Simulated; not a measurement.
# Si: a test of stability by relaxation, part 3 of 3

This session takes Si and sets out to disturb the structure and relax it again and break the symmetry and see whether a relaxation comes back.

DFT LDA, scalar-relativistic, plane waves, PAW. The steps go on from the part before.

### 9 Relaxing from there

input.yaml

```yaml
crystal:
  lattice:
    - [-6.6025437084, 0.0, -3.8167298995]
    - [6.6025437084, 0.0, -3.8167298995]
    - [0.0, -6.6025437084, 3.8167298995]
  atoms:
    - { symbol: Si, position: [0.5799578295, 0.2269249404, 0.3012100442] }
    - { symbol: Si, position: [0.3610822281, 0.4756814827, 0.8264600207] }
    - { symbol: Si, position: [0.0215358621, 0.7197311399, 0.3191739313] }
    - { symbol: Si, position: [0.7898427867, 0.9959234403, 0.8067738001] }
    - { symbol: Si, position: [0.15460419, 0.974711336, 0.1941928316] }
    - { symbol: Si, position: [0.9236193312, 0.2433966037, 0.671256102] }
    - { symbol: Si, position: [0.6611405281, 0.4823683438, 0.1494189118] }
    - { symbol: Si, position: [0.4874439323, 0.8018723214, 0.7200411667] }
    - { symbol: Si, position: [0.4591624583, 0.2620686206, 0.7926790539] }
    - { symbol: Si, position: [0.2816959553, 0.6030678525, 0.3310106116] }
    - { symbol: Si, position: [-0.0038777792, 0.8350705754, 0.8335448729] }
    - { symbol: Si, position: [0.7715381792, 0.1293783797, 0.3508609032] }
    - { symbol: Si, position: [0.5288102036, 0.6674942447, 0.1802476525] }
    - { symbol: Si, position: [0.2552171001, 0.9719141163, 0.6624667715] }
    - { symbol: Si, position: [-0.0084047407, 0.1626686384, 0.1791056752] }
    - { symbol: Si, position: [0.7366319356, 0.4477279642, 0.6815576509] }
basis:
  ecutwfc: 420
kpoints:
  mp_grid: { grid: [6, 6, 6] }
hamiltonian:
  xc: lda
scf:
  occupations: { method: gaussian, width: 0.03 }
output:
  forces: true
  stress: true
  eigenvalues: true
relax:
  adjacent_minimum: "off"
  f_tol: 0.01
  max_steps: 80
  cell: { stress_tol: 0.1 }
```

Started as:

```sh
$ dft run input.yaml --threads 2 --pin off --max-ram 5120MiB --backend cpu --events-out ev --progress --plain --runs-dir out
```

The program printed:

```text
Warning: RAYON_NUM_THREADS=2 ignored (pool sized by the plan → 2); use --threads N
Engine: dft, x86_64-unknown-linux-gnu
Pseudopotentials: kind: paw
Pseudopotential: Si, paw, valence charge 4, recommended cutoff 420 eV (normal), Si.paw
Functional definition: SPW92
  exchange = slater_x
  correlation = pw_c
Crystal: 16 atoms, lattice volume = 332.770 Å³
Basis set: ecut = 420 eV, 6533 PW (Γ)
Bands: 48, of which v1, the nominal top of the filled ones, is band 32 counted from 1 (31 counted from 0)
Symmetry: 1 space group operations
Space group: P1 (ITA 1), of the structure as read, at distance tolerance 6.9e-5 Å
k-points: 112 of 216 (time reversal used)
Non-local potential: Si, projectors of the file, l = 0: 2, l = 1: 2, l = 2: 2
PAW form: soft (Blöchl's): semilocal exchange-correlation on the pseudo side does not see the compensation charge
PAW frozen core: Si, regenerated for the run's functional, and the local potential with it (the file was generated under x = pbe(κ = 0.804, μ = 0.2195149727645171), c = pbe(β = 0.06672455060314922))
PAW one-centre angular grid: Si, 110 points (default); XC on 64 Gauss nodes
Initial density: superposition of atomic densities (neutral atoms: chi_scale 0, normalization atom), corrected by the library's trained network
Initial wavefunctions: pseudopotential atomic-orbital guess
Functional: x = slater, c = lda
SCF iter   1: F=—  HF=-9724.615796 eV  |F-HF|=—  |Δ(HF+E_count)|=         —  Δρ=4.21e-3  dr2=7.36e-2  ethr=1.77e-3  ⟨swp⟩=7.2  Hψ=28259  notcnv=0  defer=285
preconditioner: auto → Kerker (q_TF=auto, 2.073 Å⁻¹)  [metal: Δε(μ)=0.016 eV  Ē_g=7.565 eV  σ=0.030 eV  W_gap=0.28  n_scr=46 (ndim 8)  ℏωp=16.3 eV  f_vac=0.000  D(μ)=2.45/eV (n_scr^D=12)]
SCF iter   2: F=—  HF=-9724.604950 eV  |F-HF|=—  |Δ(HF+E_count)|=   1.08e-2  Δρ=2.43e-3  dr2=2.27e-2  ethr=1.15e-4  ⟨swp⟩=1.6  Hψ=6913  notcnv=0  defer=813
SCF iter   3: F=—  HF=-9724.598936 eV  |F-HF|=—  |Δ(HF+E_count)|=   6.01e-3  Δρ=3.74e-4  dr2=1.11e-3  ethr=3.55e-5  ⟨swp⟩=2.9  Hψ=8338  notcnv=0  defer=895
SCF iter   4: F=—  HF=-9724.598732 eV  |F-HF|=—  |Δ(HF+E_count)|=   2.03e-4  Δρ=1.59e-4  dr2=1.86e-4  ethr=1.73e-6  ⟨swp⟩=2.1  Hψ=6795  notcnv=0  defer=895
SCF iter   5: F=—  HF=-9724.598701 eV  |F-HF|=—  |Δ(HF+E_count)|=   3.07e-5  Δρ=3.71e-5  dr2=1.08e-5  ethr=2.90e-7  ⟨swp⟩=2.6  Hψ=7576  notcnv=0  defer=895
SCF iter   6: F=—  HF=-9724.598707 eV  |F-HF|=—  |Δ(HF+E_count)|=   5.54e-6  Δρ=1.21e-5  dr2=1.16e-6  ethr=1.68e-8  ⟨swp⟩=2.2  Hψ=7545  notcnv=0  defer=900
SCF iter   7: F=-9724.598707 eV  HF=-9724.598707 eV  |F-HF|=1.43e-8  |Δ(HF+E_count)|=   1.51e-7  Δρ=2.49e-6  dr2=4.72e-8  ethr=1.56e-10  ⟨swp⟩=13.5  Hψ=34605  notcnv=0
SCF 1 converged in 7 iterations: F = -9724.598707 eV  dr2 = 4.72e-8
relax step   1: F+E_penalty+E_count = -9724.59870676 eV  Δ(F+E_penalty+E_count) = +0.000e0 eV  max|allowed force component| = 1.634e1 eV/Å  Δτ_max = 0.0000 Å  P = +9.695 GPa  Ω = 332.770 Å³  (7 SCF iters, dr2 threshold 1.00e-7 eV, accepted)
Crystal: 16 atoms, lattice volume = 333.212 Å³
Basis set: ecut = 420 eV, 6539 PW (Γ)
Initial density: handed on by an earlier stage of this run
Initial wavefunctions: those handed on with the density
iter 1 solved again at ethr=2.09e-3 eV; its pass at ethr=3.10e-3 eV (dr2=1.34e0 eV) is discarded
SCF iter   1: F=—  HF=-9734.106286 eV  |F-HF|=—  |Δ(HF+E_count)|=         —  Δρ=1.47e-2  dr2=1.29e0  ethr=2.09e-3  ⟨swp⟩=2.7  Hψ=30094  notcnv=0  defer=2
preconditioner: auto → Kerker (q_TF=auto, 2.072 Å⁻¹)  [metal: Δε(μ)=0.011 eV  Ē_g=7.640 eV  σ=0.030 eV  W_gap=0.20  n_scr=46 (ndim 8)  ℏωp=16.3 eV  f_vac=0.000  D(μ)=0.85/eV (n_scr^D=0)]
SCF iter   2: F=—  HF=-9733.794533 eV  |F-HF|=—  |Δ(HF+E_count)|=   3.12e-1  Δρ=7.57e-3  dr2=3.42e-1  ethr=2.02e-3  ⟨swp⟩=1.0  Hψ=5387  notcnv=0  defer=4
SCF iter   3: F=—  HF=-9733.692060 eV  |F-HF|=—  |Δ(HF+E_count)|=   1.02e-1  Δρ=7.26e-4  dr2=1.93e-3  ethr=5.34e-4  ⟨swp⟩=3.8  Hψ=12252  notcnv=0  defer=8
SCF iter   4: F=—  HF=-9733.691829 eV  |F-HF|=—  |Δ(HF+E_count)|=   2.31e-4  Δρ=1.87e-4  dr2=2.67e-4  ethr=3.01e-6  ⟨swp⟩=2.1  Hψ=8873  notcnv=0  defer=25
SCF iter   5: F=—  HF=-9733.691784 eV  |F-HF|=—  |Δ(HF+E_count)|=   4.51e-5  Δρ=4.77e-5  dr2=1.73e-5  ethr=4.18e-7  ⟨swp⟩=2.1  Hψ=7805  notcnv=0  defer=25
SCF iter   6: F=-9733.691783 eV  HF=-9733.691783 eV  |F-HF|=2.58e-7  |Δ(HF+E_count)|=   8.85e-7  Δρ=9.99e-6  dr2=8.34e-7  ethr=2.50e-9  ⟨swp⟩=10.6  Hψ=29922  notcnv=0
SCF 2 converged in 6 iterations: F = -9733.691783 eV  dr2 = 8.34e-7
relax step   2: F+E_penalty+E_count = -9733.69178253 eV  Δ(F+E_penalty+E_count) = -9.093e0 eV  max|allowed force component| = 5.230e0 eV/Å  Δτ_max = 0.1946 Å  P = +1.694 GPa  Ω = 333.212 Å³  energy of the carried Pulay correction = -1.101e-4 eV  (6 SCF iters, dr2 threshold 1.60e-6 eV, accepted)
Crystal: 16 atoms, lattice volume = 328.714 Å³
Basis set: ecut = 420 eV, 6413 PW (Γ)
iter 1 solved again at ethr=6.69e-4 eV; its pass at ethr=3.10e-3 eV (dr2=4.28e-1 eV) is discarded
SCF iter   1: F=—  HF=-9736.315356 eV  |F-HF|=—  |Δ(HF+E_count)|=         —  Δρ=1.02e-2  dr2=4.31e-1  ethr=6.69e-4  ⟨swp⟩=3.3  Hψ=29044  notcnv=0  defer=3
preconditioner: auto → Resta (q_TF=auto, 2.077 Å⁻¹)  ε∞=5.5  [insulator: Δε(μ)=0.103 eV  Ē_g=7.744 eV  σ=0.030 eV  W_gap=0.98  n_scr=46 (ndim 8)  ℏωp=16.4 eV  f_vac=0.000  D(μ)=0.03/eV (n_scr^D=0)  ε∞_Penn≈5.5]
SCF iter   2: F=—  HF=-9736.213265 eV  |F-HF|=—  |Δ(HF+E_count)|=   1.02e-1  Δρ=5.03e-3  dr2=8.04e-2  ethr=6.69e-4  ⟨swp⟩=3.3  Hψ=8070  notcnv=0  defer=6
SCF iter   3: F=—  HF=-9736.192606 eV  |F-HF|=—  |Δ(HF+E_count)|=   2.07e-2  Δρ=7.90e-4  dr2=2.04e-3  ethr=1.26e-4  ⟨swp⟩=4.5  Hψ=11841  notcnv=0  defer=26
SCF iter   4: F=—  HF=-9736.192329 eV  |F-HF|=—  |Δ(HF+E_count)|=   2.77e-4  Δρ=1.37e-4  dr2=1.28e-4  ethr=3.18e-6  ⟨swp⟩=2.0  Hψ=8747  notcnv=0  defer=26
SCF iter   5: F=—  HF=-9736.192327 eV  |F-HF|=—  |Δ(HF+E_count)|=   2.44e-6  Δρ=3.75e-5  dr2=1.03e-5  ethr=2.01e-7  ⟨swp⟩=2.3  Hψ=7150  notcnv=0  defer=26
SCF iter   6: F=-9736.192327 eV  HF=-9736.192327 eV  |F-HF|=3.73e-7  |Δ(HF+E_count)|=   3.40e-7  Δρ=1.13e-5  dr2=9.63e-7  ethr=2.50e-9  ⟨swp⟩=10.1  Hψ=28999  notcnv=0
SCF 3 converged in 6 iterations: F = -9736.192327 eV  dr2 = 9.63e-7
relax step   3: F+E_penalty+E_count = -9736.19232658 eV  Δ(F+E_penalty+E_count) = -2.501e0 eV  max|allowed force component| = 1.662e0 eV/Å  Δτ_max = 0.1947 Å  P = +0.944 GPa  Ω = 328.714 Å³  energy of the carried Pulay correction = +1.016e-3 eV  (6 SCF iters, dr2 threshold 1.60e-6 eV, accepted)
[... 11 lines left out ...]
relax step   4: F+E_penalty+E_count = -9736.54182847 eV  Δ(F+E_penalty+E_count) = -3.495e-1 eV  max|allowed force component| = 5.681e-2 eV/Å  Δτ_max = 0.1453 Å  P = +0.420 GPa  Ω = 331.098 Å³  energy of the carried Pulay correction = +4.173e-4 eV  (6 SCF iters, dr2 threshold 1.60e-6 eV, accepted)
[... 9 lines left out ...]
relax step   5: F+E_penalty+E_count = -9736.54929371 eV  Δ(F+E_penalty+E_count) = -7.465e-3 eV  max|allowed force component| = 6.411e-3 eV/Å  Δτ_max = 0.0313 Å  P = +0.129 GPa  Ω = 332.227 Å³  energy of the carried Pulay correction = +1.352e-4 eV  (5 SCF iters, dr2 threshold 1.06e-6 eV, accepted)
[... 9 lines left out ...]
relax step   6: F+E_penalty+E_count = -9736.54964175 eV  Δ(F+E_penalty+E_count) = -3.480e-4 eV  max|allowed force component| = 1.616e-3 eV/Å  Δτ_max = 0.0128 Å  P = +0.000 GPa  Ω = 332.768 Å³  energy of the carried Pulay correction = +5.864e-7 eV  (5 SCF iters, dr2 threshold 6.79e-8 eV, accepted)
Initial wavefunctions: pseudopotential atomic-orbital guess (no wavefunctions were taken with the density)
iter 1 solved again at ethr=1.19e-7 eV; its pass at ethr=3.10e-3 eV (dr2=7.64e-5 eV) is discarded
SCF iter   1: F=—  HF=-9736.549642 eV  |F-HF|=—  |Δ(HF+E_count)|=         —  Δρ=1.55e-6  dr2=1.67e-8  ethr=1.19e-7  ⟨swp⟩=4.1  Hψ=44058  notcnv=0  defer=5
eigensolver tolerance schedule: the retry pair's looser diagonalisation over-reported the residual by 4572.41 of it (diagonalisation noise at 0.21 of the residual, at the tolerance the schedule requests for it); recorded, not acted on — ethr = c·dr2/N_el stays at c = 1.0e-1
preconditioner: auto → Resta (q_TF=auto, 2.073 Å⁻¹)  ε∞=5.4  [insulator: Δε(μ)=0.117 eV  Ē_g=7.721 eV  σ=0.030 eV  W_gap=0.99  n_scr=46 (ndim 8)  ℏωp=16.3 eV  f_vac=0.000  D(μ)=0.02/eV (n_scr^D=0)  ε∞_Penn≈5.4]
SCF iter   2: F=—  HF=-9736.549646 eV  |F-HF|=—  |Δ(HF+E_count)|=   4.26e-6  Δρ=7.96e-7  dr2=2.71e-9  ethr=2.61e-11  ⟨swp⟩=3.2  Hψ=10192  notcnv=0  defer=2
SCF iter   3: F=-9736.549646 eV  HF=-9736.549646 eV  |F-HF|=9.64e-11  |Δ(HF+E_count)|=  8.04e-10  Δρ=2.98e-7  dr2=5.19e-10  ethr=1.00e-12  ⟨swp⟩=8.9  Hψ=22117  notcnv=0
SCF 7 converged in 3 iterations: F = -9736.549646 eV  dr2 = 5.19e-10
relax step   7: F+E_penalty+E_count = -9736.54964629 eV  Δ(F+E_penalty+E_count) = -4.540e-6 eV  max|allowed force component| = 1.596e-3 eV/Å  Δτ_max = 0.0000 Å  P = +0.002 GPa  Ω = 332.768 Å³  stress off target by 4.88e-3 GPa  SCF on the basis re-selected at this cell (its energy is not comparable with the rows above)  (3 SCF iters)
basis re-selected at this cell: Δ(F+E_penalty+E_count) = -4.540e-6 eV, ΔP = +0.002 GPa vs the last step (what re-selecting the basis moved, of the pressure what is left beyond the Pulay correction that the steps carried, after the strain that the cell walked since its last selection, with what the two solves' SCF thresholds leave and, on support functions, any second-order correction that the steps lacked; it is no measure of the basis error at this ecutwfc). This SCF's stress stands 4.88e-3 GPa from its target on what of the cell is left free (relax.cell.stress_tol is 1.00e-1 GPa) and its largest allowed force component is 1.60e-3 eV/Å (relax.f_tol is 1.00e-2 eV/Å): within both
SCF converged after 3 iterations
Free energy (F): -9736.549646 eV
Harris-Foulkes:  -9736.549646 eV  (|F-HF|=9.64e-11)
Internal energy: -9736.549639 eV  (E = F + TS)
E sigma→0 (E₀):  -9736.549643 eV
Entropy (-TS):   -0.000007 eV (-0.000 meV/atom)
Fermi energy:    5.925622 eV
--- Per-component energies (eV) ---
  E_band       = 37.517003
  E_kinetic    = 650.071357
  E_local      = -560.319353  (includes V_loc(G=0)·N_el)
  E_nonlocal   = 434.125408
  E_hartree    = 157.242721
  E_xc         = -877.472272
  E_vxc        = -754.702845  (∫ρ·V_xc dr)
  E_paw        = -7778.430502  (= ΣΔE_a)
  E_vpaw       = -46.143460  (= ΣTr[D̂ρ^β])
  E_aug_tail   = 0.000092  (compensation charges beyond the density's cutoff)
  E_ewald      = -1763.116381
  E_core_change = 1.349292  (= ΣΔE_core)
  E_smearing   = -0.000007  (= −TS)
  E_closure    = 0.000000  (closes the sum)
  Σ components = -9736.549646   (vs F -9736.549646, Δ=0.00e0)
--- Forces (eV/Å), atoms counted from 1 ---
  atom   1  Si     0.00036169    -0.00117849    -0.00045385
  atom   2  Si    -0.00059722     0.00119179    -0.00021366
  atom   3  Si     0.00085733    -0.00114143    -0.00034030
  atom   4  Si    -0.00039119     0.00125372     0.00008374
  atom   5  Si     0.00028482    -0.00039027     0.00009548
  atom   6  Si    -0.00066272     0.00088376    -0.00030306
  atom   7  Si     0.00058195    -0.00140396    -0.00015993
  atom   8  Si    -0.00058112     0.00090904     0.00035652
  atom   9  Si     0.00031553    -0.00156752    -0.00021878
  atom  10  Si     0.00028326     0.00072774     0.00044863
  atom  11  Si    -0.00076126    -0.00135892     0.00008080
  atom  12  Si     0.00077224     0.00094036    -0.00046080
  atom  13  Si     0.00046428     0.00079835     0.00042238
  atom  14  Si    -0.00058987    -0.00056090     0.00021148
  atom  15  Si     0.00023335     0.00159601     0.00015168
  atom  16  Si    -0.00057109    -0.00069928     0.00029966
  max |Σ_I F_I| component: 1.49e-8 eV/Å
--- Stress (GPa, compression-positive) ---
        0.002632      -0.002320      -0.000184
       -0.002320       0.002319      -0.001060
       -0.000184      -0.001060       0.000361
  P = ⅓ Tr σ = 0.0018 GPa (0.018 kbar)
--- Band table (eV; the first three rows and the last of 112) ---
  k-point 0: bands = ["-6.3291", "-4.1844", "-4.1844", "-4.0783", "-4.0781", "-3.4010", "-2.1334", "-2.1334", "-2.1332", "-2.1332", "-2.0157", "-1.1583", "-1.1583", "0.2321", "0.2328", "0.7056", "2.0158", "2.4314", "2.4314", "2.8838", "3.7762", "3.7767", "3.7770", "3.7775", "3.8045", "3.8045", "4.3646", "4.3648", "5.3009", "5.6512", "5.8665", "5.8675", "6.0159", "6.0160", "6.1409", "7.2035", "7.2037", "7.2040", "7.2042", "7.2444", "7.4301", "7.4303", "8.0757", "8.0758", "8.1298", "8.1300", "8.8562", "9.1675"]
  k-point 1: bands = ["-6.2511", "-4.5317", "-4.2168", "-4.2167", "-3.9978", "-2.9113", "-2.3137", "-2.2390", "-2.2389", "-2.0259", "-2.0258", "-0.9494", "-0.9494", "-0.1194", "0.6692", "0.8955", "2.1458", "2.1458", "2.3823", "2.9502", "3.3275", "3.3275", "3.6581", "3.6581", "4.0036", "4.0037", "4.1982", "4.4270", "4.7905", "5.2762", "5.5241", "5.6362", "6.2404", "6.4854", "6.4854", "7.0250", "7.0250", "7.4668", "7.4827", "7.5120", "7.6687", "7.6687", "7.9195", "8.2029", "8.4716", "8.4716", "9.0866", "9.4484"]
  k-point 2: bands = ["-6.0195", "-5.1331", "-4.2760", "-4.2759", "-3.7593", "-2.8630", "-2.3891", "-2.3891", "-2.1991", "-1.7960", "-1.7959", "-0.7816", "-0.5497", "-0.5497", "1.4296", "1.6478", "1.6547", "1.6548", "2.6157", "2.6157", "2.8437", "3.1450", "3.4984", "3.4984", "3.8336", "4.0133", "4.1145", "4.2925", "4.2925", "4.6083", "5.0797", "5.2242", "6.4940", "6.6628", "6.6629", "7.3596", "7.5286", "7.5287", "7.7544", "7.9052", "8.0532", "8.4168", "8.6298", "8.7383", "8.7383", "8.9718", "8.9719", "9.1605"]
  k-point 111: bands = ["-5.2977", "-5.2974", "-4.4476", "-4.4476", "-4.3630", "-4.3630", "-1.8933", "-1.8933", "-1.8932", "-1.8931", "0.3291", "0.3292", "0.4500", "0.4500", "0.4846", "0.4850", "0.8823", "0.8829", "2.7379", "2.7379", "2.9607", "2.9612", "3.1945", "3.1951", "3.1952", "3.1958", "3.8346", "3.8349", "3.9088", "3.9089", "4.2248", "4.2250", "6.6875", "6.6875", "7.4208", "7.4211", "7.7105", "7.7106", "7.7346", "7.7352", "9.6695", "9.6695", "9.6697", "9.6697", "9.8310", "9.8326", "10.1720", "10.1723"]
--- Relaxed structure (6 steps of the walk, 6 accepted, 1 SCFs on fresh bases) ---
  F+E_penalty+E_count = -9736.54964629 eV   max|allowed force component| = 1.596e-3 eV/Å   (the final SCF, on the basis selected at the relaxed cell)
  cell:  # Å, volume = 332.7675 Å³
    - [-6.603870105339487, -0.00028317132694033855, -3.815214091594202]
    - [6.60385863181186, 0.0001818767164747362, -3.8151942435909008]
    - [-0.00022678725789412353, -6.603765809581019, 3.815116553049391]
  atoms:
    - { symbol: Si, position: [0.5711786479091123, 0.2466688225076576, 0.3178886475837741] }
    - { symbol: Si, position: [0.3212161497464521, 0.5032817052198252, 0.8244889247847397] }
    - { symbol: Si, position: [0.07116816725145034, 0.7466470947837356, 0.3178807716198164] }
    - { symbol: Si, position: [0.8212483078692245, 1.003363255919939, 0.8245920634810634] }
    - { symbol: Si, position: [0.17876308172336502, 0.9967062411993319, 0.17551286674360625] }
    - { symbol: Si, position: [0.9287935241074481, 0.253317415601539, 0.6821182717074145] }
    - { symbol: Si, position: [0.6787431508510324, 0.4966217274650192, 0.17541144793366603] }
    - { symbol: Si, position: [0.42882441626200984, 0.7533305367847701, 0.682108155694886] }
    - { symbol: Si, position: [0.49667196887579945, 0.3211585276023107, 0.817837870780019] }
    - { symbol: Si, position: [0.25335685395172547, 0.5712696649547422, 0.3245314616146327] }
    - { symbol: Si, position: [-0.003298549916509168, 0.8212479067821584, 0.8179317811933801] }
    - { symbol: Si, position: [0.753286662001368, 0.07120354315485888, 0.32454462253546046] }
    - { symbol: Si, position: [0.503322000153701, 0.6787733682208937, 0.18205921056746108] }
    - { symbol: Si, position: [0.24666783841381004, 0.9287443418911648, 0.6754594771525004] }
    - { symbol: Si, position: [0.003335920483322492, 0.17885048904354856, 0.18216833455726564] }
    - { symbol: Si, position: [0.7467218605166885, 0.42881535886850597, 0.6754660921503132] }
```

Run time: 6.5 min. Hardware: 2 threads of Oxide Virtual Turin-like (Zen 5), shared host; peak memory 1.5 GiB.

Step by step:

```
step  E - E(step 1) (eV/cell)  largest force component (eV/Å)  pressure (GPa)  volume (Å³)
   1                   0.0000                         16.3420            9.69       332.77
   2                  -9.0931                          5.2298            1.69       333.21
   3                 -11.5936                          1.6624            0.94       328.71
   4                 -11.9431                          0.0568            0.42       331.10
   5                 -11.9506                          0.0064            0.13       332.23
   6                 -11.9509                          0.0016            0.00       332.77
   7                 -11.9509                          0.0016            0.00       332.77
```

Step 1 is the start. Step 7 repeats the geometry before it on a plane-wave basis chosen anew for that cell, so its energy need not be comparable with the rows above.

|  | before | after | change |
| --- | --- | --- | --- |
| a (Å) | 7.626 | 7.627 | 0.0 % |
| b (Å) | 7.626 | 7.627 | 0.0 % |
| c (Å) | 7.626 | 7.627 | 0.0 % |
| α (°) | 104.51 | 104.49 | 0.0 % |
| β (°) | 104.51 | 104.49 | 0.0 % |
| γ (°) | 119.94 | 119.97 | 0.0 % |
| volume (Å³/atom) | 20.80 | 20.80 | 0.0 % |
| shortest distance (Å) | 1.730 | 2.326 | +34.4 % |
| space group (0.01 Å) | P1 | P4/mnc | changed |

### 10 Outcome

The summary covers parts 1 to 3. Changes of volume or cell count from the first structure of part 1.

```
                                                                           quantity                                        value
                  cost of the disturbance (test of stability by relaxation, step 3)                               344.0 meV/atom
end of the relaxation, from the reference (test of stability by relaxation, step 3)                                -0.0 meV/atom
                        final space group (test of stability by relaxation, step 3)  I4/mmm (tolerance 0.05 Å; reference I4/mmm)
                            volume change (test of stability by relaxation, step 3)                                      +0.02 %
                  cost of the disturbance (test of stability by relaxation, step 7)                               746.9 meV/atom
end of the relaxation, from the reference (test of stability by relaxation, step 7)                                +0.0 meV/atom
                        final space group (test of stability by relaxation, step 7)  P4/mnc (tolerance 0.05 Å; reference I4/mmm)
                            volume change (test of stability by relaxation, step 7)                                      -0.00 %
```

Test of stability by relaxation, step 3: the relaxation returns to the undisturbed structure, within 1.5 meV/atom: a sign of a true local minimum against this disturbance. Where forces pass 15 eV/Å atoms stand far too close, the PAW spheres overlap strongly and those numbers are rough.
